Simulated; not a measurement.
# Se: response to strain

Se is deformed so: equal xx and yy strain of +1 %. What stress and forces result, by LAPW, PAW and all-electron datasets made for the crystal?

Computed with an electronic-structure code (DFT PBEsol, scalar-relativistic, unless a step's input says otherwise).

### Step 1. The structure to begin with

The structure is trigonal, space group P3_221 (No. 154). The conventional cell has a = 4.355 Å, b = 4.355 Å, c = 4.949 Å, α = 90.00°, β = 90.00°, γ = 120.00°. Se (site symmetry 2) is surrounded by 2 Se at 2.32 Å.

Structure file:

```cif
data_structure
_symmetry_space_group_name_H-M 'P3_221'
_symmetry_Int_Tables_number 154
_cell_length_a 4.3552
_cell_length_b 4.3552
_cell_length_c 4.9494
_cell_angle_alpha 90.000
_cell_angle_beta 90.000
_cell_angle_gamma 120.000
_cell_volume 81.30
loop_
_atom_site_label
_atom_site_type_symbol
_atom_site_symmetry_multiplicity
_atom_site_Wyckoff_symbol
_atom_site_fract_x
_atom_site_fract_y
_atom_site_fract_z
_atom_site_occupancy
Se1 Se 3 b 0.21700 0.00000 0.16667 1
```

The file gives the conventional cell by its symmetry; the runs use the cell typed in the input.

Atoms are numbered in the order of the input: Se1, Se2, Se3.

### Step 2. After the deformation

Space group P3_221 before, P3_221 after.

### Step 3. LAPW, all electrons

Contents of input.yaml:

```yaml
crystal:
  lattice:
    - [4.3987213744, 0.0, 0.0]
    - [-2.1993606872, 3.8094044544, 0.0]
    - [0.0, 0.0, 4.94945]
  atoms:
    - { symbol: Se, position: [0.217, 0.0, 0.1666666667] }
    - { symbol: Se, position: [0.0, 0.217, 0.8333333333] }
    - { symbol: Se, position: [0.783, 0.783, 0.5] }
kpoints:
  mp_grid: { grid: [8, 8, 6] }
  band_path:
    path:
      - [0.0, 0.0, 0.0]
      - [0.5, 0.0, 0.0]
      - [0.3333333333, 0.3333333333, 0.0]
      - [0.0, 0.0, 0.0]
      - [0.0, 0.0, 0.5]
      - [0.5, 0.0, 0.5]
      - [0.3333333333, 0.3333333333, 0.5]
      - [0.0, 0.0, 0.5]
      - [0.5, 0.0, 0.5]
    npoints: 5
scf:
  occupations: { method: fermi_dirac, width: 0.02 }
hamiltonian:
  xc: pbesol
  pseudopotentials: { kind: all_electron, lapw: { basis_error: 0.001 } }
output:
  forces: true
  stress: true
  eigenvalues: true
```

Launch:

```bash
$ dft run input.yaml --threads 1 --pin off --max-ram 4096MiB --backend cpu --events-out ev --progress --plain --runs-dir out
```

What it wrote, cut to the lines that bear on the results:

```text
LAPW: plane waves up to 9.449 Å⁻¹, error target 1.0e-3 eV per atom; small_component_spin mean_spin; Se in spheres of 1.168 Å, 24 of its electrons in bands, Dirac shells []
[...]
Pseudopotentials: kind: all_electron
Pseudopotential: Se, LAPW, valence charge 24, Koelling and Harmon's equation, gaussian nucleus
Functional definition: PBEsol
[...]
Crystal: 3 atoms, lattice volume = 82.936 Å³
Basis set: ecut = 340.1515407552812 eV, 1167 PW (Γ), exchange–correlation at level 2
Bands: 44, of which v1, the nominal top of the filled ones, is band 36 counted from 1 (35 counted from 0)
Symmetry: 6 space group operations
Space group: P3221 (ITA 154), of the structure as read, at distance tolerance 4.4e-5 Å
k-points: 50 of 384 (time reversal used)
[...]
SCF iter   1: F=—  HF=-198242.403590 eV  |F-HF|=—  |Δ(HF+E_count)|=         —  Δρ=2.08e-2  dr2=2.45e-1  ethr=3.42e-4  ⟨swp⟩=2.6  Hψ=13685  notcnv=0
[...]
the basis was enlarged: its passes take 443.0 KiB over the memory plan, 1 of 1 planned eigensolver slots
[...]
SCF iter   8: F=-198242.312046 eV  HF=-198242.312046 eV  |F-HF|=1.22e-7  |Δ(HF+E_count)|=   1.80e-6  Δρ=8.54e-6  dr2=8.70e-8  ethr=1.44e-9  ⟨swp⟩=3.0  Hψ=6311  notcnv=0
[...]
NSCF: frozen V_eff on 41 k-points
SCF converged after 8 iterations
Free energy (F): -198242.312046 eV
[...]
E sigma→0 (E₀):  -198242.312046 eV
Fermi energy:    7.678977 eV
[...]
--- Forces (eV/Å), atoms counted from 1 ---
  atom   1  Se     0.78823934     0.00000000     0.00000000
  atom   2  Se    -0.39411967     0.68263529    -0.00000000
  atom   3  Se    -0.39411967    -0.68263529     0.00000000
[...]
--- Stress (GPa, compression-positive) ---
        1.262329       0.000000       0.000000
        0.000000       1.262329       0.000000
        0.000000       0.000000       3.155337
  P = ⅓ Tr σ = 1.8933 GPa (18.933 kbar)
--- Band table (eV; the first three rows and the last of 50) ---
[...]
```

Run time: 2.2 min. Hardware: 1 thread of Arm Neoverse V1, shared host; peak memory 0.47 GiB.

This run gives: pressure 1.89 GPa; gap 0.99 eV, indirect from L to H; largest force 0.788 eV/Å.

### Step 4. Frozen-core PAW

Contents of input.yaml:

```yaml
crystal:
  lattice:
    - [4.3987213744, 0.0, 0.0]
    - [-2.1993606872, 3.8094044544, 0.0]
    - [0.0, 0.0, 4.94945]
  atoms:
    - { symbol: Se, position: [0.217, 0.0, 0.1666666667] }
    - { symbol: Se, position: [0.0, 0.217, 0.8333333333] }
    - { symbol: Se, position: [0.783, 0.783, 0.5] }
kpoints:
  mp_grid: { grid: [8, 8, 6] }
scf:
  occupations: { method: fermi_dirac, width: 0.02 }
hamiltonian:
  xc: pbesol
  pseudopotentials: { kind: paw }
output:
  forces: true
  stress: true
  eigenvalues: true
  efg: { contact_densities: true }
```

Launch:

```bash
$ dft run input.yaml --threads 1 --pin off --max-ram 4096MiB --backend cpu --events-out ev --progress --plain --runs-dir out
```

What it wrote, cut to the lines that bear on the results:

```text
[...]
Pseudopotentials: kind: paw
Pseudopotential: Se, paw, valence charge 16, recommended cutoff 420 eV (normal)
[... 1 set-up line as earlier in the session ...]
[...]
Crystal: 3 atoms, lattice volume = 82.936 Å³
Basis set: ecut = 420 eV, 1631 PW (Γ), exchange–correlation on 60×60×72 points (8 copies of the dense FFT grid, shifted against one another)
Bands: 29, of which v1, the nominal top of the filled ones, is band 24 counted from 1 (23 counted from 0)
[... 2 set-up lines as earlier in the session ...]
k-points: 50 of 384 (time reversal used)
[...]
SCF iter   1: F=—  HF=-16272.493544 eV  |F-HF|=—  |Δ(HF+E_count)|=         —  Δρ=2.12e-3  dr2=2.60e-3  ethr=1.77e-3  ⟨swp⟩=6.2  Hψ=6339  notcnv=0
[...]
  atom   1  Se     0.79291673    -0.00000000    -0.00000000
  atom   2  Se    -0.39645837     0.68668603    -0.00000000
  atom   3  Se    -0.39645837    -0.68668603    -0.00000000
[...]
--- Stress (GPa, compression-positive) ---
        1.264397       0.000000       0.000000
        0.000000       1.264397       0.000000
        0.000000      -0.000000       3.164179
  P = ⅓ Tr σ = 1.8977 GPa (18.977 kbar)
--- PAW observables at the nuclei: V_zz in 10²¹ V/m², potentials from the cell's mean, atoms counted from 1 ---
  atom   1  Se V_zz =   -50.630911   η = 0.3757   by run symmetry: allowed
            electrostatic potential = -4707.303798 V   contact ρ = 262418.985236 e/Å³
  atom   2  Se V_zz =   -50.630911   η = 0.3757   by run symmetry: allowed
            electrostatic potential = -4707.303798 V   contact ρ = 262418.985236 e/Å³
  atom   3  Se V_zz =   -50.630911   η = 0.3757   by run symmetry: allowed
            electrostatic potential = -4707.303798 V   contact ρ = 262418.985236 e/Å³
--- Band table (eV; the first three rows and the last of 50) ---
[...]
```

It took 13 s on 1 thread of Arm Neoverse V1, shared host; peak memory 0.36 GiB.

Result: pressure 1.90 GPa; gap on the k mesh 1.11 eV; largest force 0.793 eV/Å; Vzz Se1 -50.6 (η = 0.38) (10²¹ V/m²).

### Step 5. All-electron PAW on datasets made for the crystal

input.yaml: that of step 4 with these lines changed.

```diff
@@ -15,3 +15,3 @@
   xc: pbesol
-  pseudopotentials: { kind: paw }
+  pseudopotentials: { kind: all_electron, datasets: crystal }
 output:
```

Launch:

```bash
$ dft run input.yaml --threads 1 --pin off --max-ram 4096MiB --backend cpu --events-out ev --progress --plain --runs-dir out
```

What it wrote:

```text
hamiltonian.pseudopotentials.datasets: crystal makes datasets for this crystal and solves the spheres of its atoms anew in each pass: cutoff 200.0 eV, the density's 1000.0 eV; for an error of 0.50 meV an atom under PBE, 1.5 meV for the cell; an energy difference from a run of another recipe may be off by several times the error for the cell, under r2SCAN by more, where some 0.1 meV an atom stays at smaller errors; Se in spheres of 1.164 Å, 6 of its electrons in bands, 10 on its site; only band paths and densities of states list, in semicore columns, the levels of the semicore shells that are solved separately: 3d of Se
Engine: dft
[... 1 set-up line as earlier in the session ...]
Pseudopotential: Se, paw, valence charge 16, recommended cutoff 200 eV (normal), Koelling and Harmon's equation, gaussian nucleus
[... 1 set-up line as earlier in the session ...]
  exchange = pbesol_x
  correlation = pbesol_c
Crystal: 3 atoms, lattice volume = 82.936 Å³
Basis set: ecut = 200 eV, 539 PW (Γ), exchange–correlation on 48×48×54 points (8 copies of the dense FFT grid, shifted against one another)
Bands: 13, of which v1, the nominal top of the filled ones, is band 9 counted from 1 (8 counted from 0)
[... 2 set-up lines as earlier in the session ...]
k-points: 50 of 384 (time reversal used)
Non-local potential: Se, projectors of the file, l = 0: 1, l = 1: 1
PAW form: soft (Blöchl's): semilocal exchange-correlation on the pseudo side does not see the compensation charge
PAW one-centre angular grid: Se, 110 points (default); XC on its mesh's 1847 points in the sphere
Initial density: superposition of atomic densities (neutral atoms: chi_scale 0, normalization atom)
Initial wavefunctions: pseudopotential atomic-orbital guess
Functional: x = pbesol(κ = 0.804, μ = 0.12345679012345678), c = pbesol(β = 0.046)
iter 1 solved again at ethr=2.02e-3 eV; its pass at ethr=1.00e-1 eV (dr2=3.63e-1 eV) is discarded
SCF iter   1: F=—  HF=-198242.411778 eV  |F-HF|=—  |Δ(HF+E_count)|=         —  Δρ=2.74e-2  dr2=3.77e-1  ethr=2.02e-3  ⟨swp⟩=4.4  Hψ=3968  notcnv=0
preconditioner: auto → Resta (q_TF=auto, 2.115 Å⁻¹)  ε∞=4.1  [insulator: Δε(μ)=1.226 eV  Ē_g=9.812 eV  σ=0.020 eV  W_gap=1.00  n_scr=20 (ndim 8)  ℏωp=17.3 eV  f_vac=0.000  D(μ)=0.00/eV (n_scr^D=0)  ε∞_Penn≈4.1]
SCF iter   2: F=—  HF=-198242.333439 eV  |F-HF|=—  |Δ(HF+E_count)|=   7.83e-2  Δρ=1.43e-2  dr2=1.06e-1  ethr=2.02e-3  ⟨swp⟩=2.0  Hψ=1300  notcnv=0
iter 3 solved again at ethr=7.86e-6 eV; its pass at ethr=5.90e-4 eV (dr2=1.42e-3 eV) is discarded
SCF iter   3: F=—  HF=-198242.312511 eV  |F-HF|=—  |Δ(HF+E_count)|=   2.09e-2  Δρ=1.48e-3  dr2=1.45e-3  ethr=7.86e-6  ⟨swp⟩=3.9  Hψ=3529  notcnv=0  defer=25
SCF iter   4: F=—  HF=-198242.312907 eV  |F-HF|=—  |Δ(HF+E_count)|=   3.96e-4  Δρ=6.30e-4  dr2=2.90e-4  ethr=7.86e-6  ⟨swp⟩=2.1  Hψ=1148  notcnv=0  defer=6
SCF iter   5: F=—  HF=-198242.313078 eV  |F-HF|=—  |Δ(HF+E_count)|=   1.72e-4  Δρ=2.72e-4  dr2=5.50e-5  ethr=1.61e-6  ⟨swp⟩=2.1  Hψ=1141  notcnv=0  defer=4
SCF iter   6: F=—  HF=-198242.313107 eV  |F-HF|=—  |Δ(HF+E_count)|=   2.92e-5  Δρ=1.19e-4  dr2=1.07e-5  ethr=3.06e-7  ⟨swp⟩=2.1  Hψ=1130  notcnv=0  defer=4
SCF iter   7: F=—  HF=-198242.313113 eV  |F-HF|=—  |Δ(HF+E_count)|=   6.02e-6  Δρ=2.55e-5  dr2=5.26e-7  ethr=5.92e-8  ⟨swp⟩=2.3  Hψ=1164  notcnv=0  defer=4
SCF iter   8: F=-198242.313114 eV  HF=-198242.313114 eV  |F-HF|=1.63e-9  |Δ(HF+E_count)|=   3.52e-7  Δρ=2.86e-6  dr2=7.18e-9  ethr=2.92e-9  ⟨swp⟩=3.1  Hψ=1404  notcnv=0  defer=3
SCF 1 converged in 8 iterations: F = -198242.313107 eV  dr2 = 7.18e-9
  Residual-converged pass: ⟨swp⟩=3.6  Hψ=1597  notcnv=0  max |occ|·‖R‖ = 6.4e-6 eV (tolerance 6.5e-6 eV)  dr2=7.16e-9  dr2_onsite=4.65e-9  max |Δocc| = 2.6e-17
SCF converged after 8 iterations
Free energy (F): -198242.313107 eV
Harris-Foulkes:  -198242.313107 eV  (|F-HF|=1.63e-9)
Internal energy: -198242.313107 eV  (E = F + TS)
E sigma→0 (E₀):  -198242.313107 eV
Past the cutoff: the bands carry plane waves up to 1.75 times it, of which those up to 1.5 times it add -0.001018 eV an atom, each by itself; the spheres take 0.000074 eV an atom off the energy for waves past 1.75 times it
By the cutoff:   a pressure is off by up to 0.005 GPa (1.2 times the spheres' own share and the shells' term, over an atom's volume, and 0.004 GPa: a bound that held against runs at twice the plane waves)
Past the cutoffs: a stress includes 0.0009 GPa for waves and charges beyond them, in addition to the slope of what the spheres take
In the spheres:  the bands' charges fall short by 3.6e-7 e at most (sound up to 1e-3), those of shells solved beside the bands by 4.4e-8 e (sound up to 5e-4)
Fermi energy:    7.679121 eV
--- Per-component energies (eV) ---
  The terms above E_closure are by the made datasets' own strengths, without shells solved beside the bands.
--- Forces (eV/Å), atoms counted from 1 ---
  atom   1  Se     0.78866784    -0.00000000    -0.00000000
  atom   2  Se    -0.39433392     0.68300639    -0.00000000
  atom   3  Se    -0.39433392    -0.68300639    -0.00000000
  max |Σ_I F_I| component: 2.22e-16 eV/Å
--- Stress (GPa, compression-positive) ---
        1.258529       0.000000       0.000000
        0.000000       1.258529       0.000000
        0.000000      -0.000000       3.151738
  P = ⅓ Tr σ = 1.8896 GPa (18.896 kbar)
  It holds what live shells' own plane waves past their cutoff add
--- PAW observables at the nuclei: V_zz in 10²¹ V/m², potentials from the cell's mean, atoms counted from 1 ---
  atom   1  Se V_zz =   -51.065994   η = 0.3771   by run symmetry: allowed
            electrostatic potential = -4705.658569 V   contact ρ = 262486.935561 e/Å³
  atom   2  Se V_zz =   -51.065994   η = 0.3771   by run symmetry: allowed
            electrostatic potential = -4705.658569 V   contact ρ = 262486.935562 e/Å³
  atom   3  Se V_zz =   -51.065994   η = 0.3771   by run symmetry: allowed
            electrostatic potential = -4705.658569 V   contact ρ = 262486.935562 e/Å³
--- Band table (eV; the first three rows and the last of 50) ---
  k-point 0: bands = ["-8.8989", "-4.6626", "-4.6626", "3.1459", "3.1459", "3.3620", "4.9790", "4.9790", "6.7393", "9.1422", "9.1422"]
  k-point 1: bands = ["-8.7643", "-5.8026", "-3.5461", "2.7320", "3.3863", "3.4272", "5.0638", "5.2251", "6.5101", "8.8964", "8.9179"]
  k-point 2: bands = ["-8.3651", "-6.8460", "-2.6475", "2.2376", "3.5590", "3.5721", "5.2923", "5.7054", "6.0108", "8.5186", "8.5657"]
  k-point 49: bands = ["-7.3844", "-7.3400", "-3.3159", "1.2107", "2.2096", "2.2693", "5.9995", "6.5175", "7.0414", "8.2458", "9.9437"]
```

Run time: 13 s. Hardware: 1 thread of Arm Neoverse V1, shared host; peak memory 0.45 GiB.

In short: pressure 1.89 GPa; gap on the k mesh 1.12 eV; largest force 0.789 eV/Å; Vzz Se1 -51.1 (η = 0.38) (10²¹ V/m²).

### Step 6. Side by side

Stress (GPa, compression positive):

```tsv
method	xx	yy	zz	yz	xz	xy
LAPW	1.26	1.26	3.16	0.00	0.00	0.00
PAW	1.26	1.26	3.16	0.00	0.00	0.00
crystal datasets	1.26	1.26	3.15	0.00	0.00	0.00
```

Forces (eV/Å):

```tsv
atom	LAPW x	LAPW y	LAPW z	PAW x	PAW y	PAW z	crystal datasets x	crystal datasets y	crystal datasets z
Se1	0.788	0.000	0.000	0.793	0.000	0.000	0.789	0.000	0.000
Se2	-0.394	0.683	0.000	-0.396	0.687	0.000	-0.394	0.683	0.000
Se3	-0.394	-0.683	0.000	-0.396	-0.687	0.000	-0.394	-0.683	0.000
```

| method | pressure (GPa) | gap on the k mesh (eV) | largest force (eV/Å) | Vzz Se1 (10²¹ V/m²) | SCF cycles, by the record's count |
| --- | --- | --- | --- | --- | --- |
| LAPW | 1.89 | 1.12 | 0.788 | – | 8 |
| PAW | 1.90 | 1.11 | 0.793 | -50.63 | 6 |
| crystal datasets | 1.89 | 1.12 | 0.789 | -51.07 | 8 |

### Step 7. Summary of results

| quantity | value |
| --- | --- |
| pressure | LAPW 1.89, PAW 1.90, crystal datasets 1.89 GPa |
| largest shear or deviatoric stress (LAPW) | 1.26 GPa |

**Reading.** The largest part of the stress beyond the pressure is 1.26 GPa in size, in the zz component; the atoms are carried along and not relaxed. No run of the undeformed cell stands beside it, so pressure and stress hold what the given cell had before the change, as far as its symmetry allows. PAW: stress within 0.01 GPa of LAPW, forces within 5 meV/Å. Crystal datasets: stress within 0.01 GPa of LAPW, forces within 1 meV/Å.
